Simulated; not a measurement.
# Ni3Ge: the cost of one run

Program: an electronic-structure code. Level of theory: DFT PBE, scalar-relativistic, plane waves, PAW. These are calculated values, not measurements.

3 further runs of the same task are left out: 3 set aside as unsound or not needed.

## 1. The starting structure

It takes space group Pm-3m (No. 221, cubic). The conventional cell has a = 3.578 Å, b = 3.578 Å, c = 3.578 Å, α = 90.00°, β = 90.00°, γ = 90.00°. Around Ni (site symmetry 4/mmm) lie 8 Ni at 2.53 Å and 4 Ge at 2.53 Å. Ge (site symmetry m-3m) is surrounded by 12 Ni at 2.53 Å.

Structure file:

```
CELL_PARAMETERS angstrom
3.57792 0.00000 0.00000
0.00000 3.57792 0.00000
0.00000 0.00000 3.57792
ATOMIC_POSITIONS crystal
Ni 0.50000 0.00000 0.50000
Ni 0.00000 0.50000 0.50000
Ni 0.50000 0.50000 0.00000
Ge 0.00000 0.00000 0.00000
```

It goes back to an entry of the Materials Project, which need not be the stable form.

This cell was relaxed beforehand with the same method: volume 11.45 Å³/atom, gap on the mesh none (metal).

## 2. A bulk reference on a matched mesh

The same crystal, re-cut so that c stands normal to the (001) plane; its mesh matches that of the cells to come, so errors of the mesh cancel.

input.yaml

```yaml
crystal:
  lattice:
    - [3.5779172057, 0.0, 0.0]
    - [0.0, 3.5779172057, 0.0]
    - [0.0, 0.0, 3.5779172057]
  atoms:
    - { symbol: Ni, position: [0.5, 0.0, 0.5] }
    - { symbol: Ni, position: [0.0, 0.5, 0.5] }
    - { symbol: Ni, position: [0.5, 0.5, 0.0] }
    - { symbol: Ge, position: [0.0, 0.0, 0.0] }
basis:
  ecutwfc: 420
kpoints:
  mp_grid: { grid: [10, 10, 12] }
hamiltonian:
  xc: pbe
scf:
  occupations: { method: gaussian, width: 0.1 }
output:
  forces: true
  stress: true
  eigenvalues: true
```

The run is started by

```sh
> dft run input.yaml --threads 4 --pin off --max-ram 11264MiB --backend cpu --events-out ev --progress --plain --runs-dir out
```

Q: Estimate wall time and peak memory on 4 threads of Intel Xeon Platinum 8488C (Sapphire Rapids), shared host.

About 2.5 s, with a peak of 0.57 GiB.
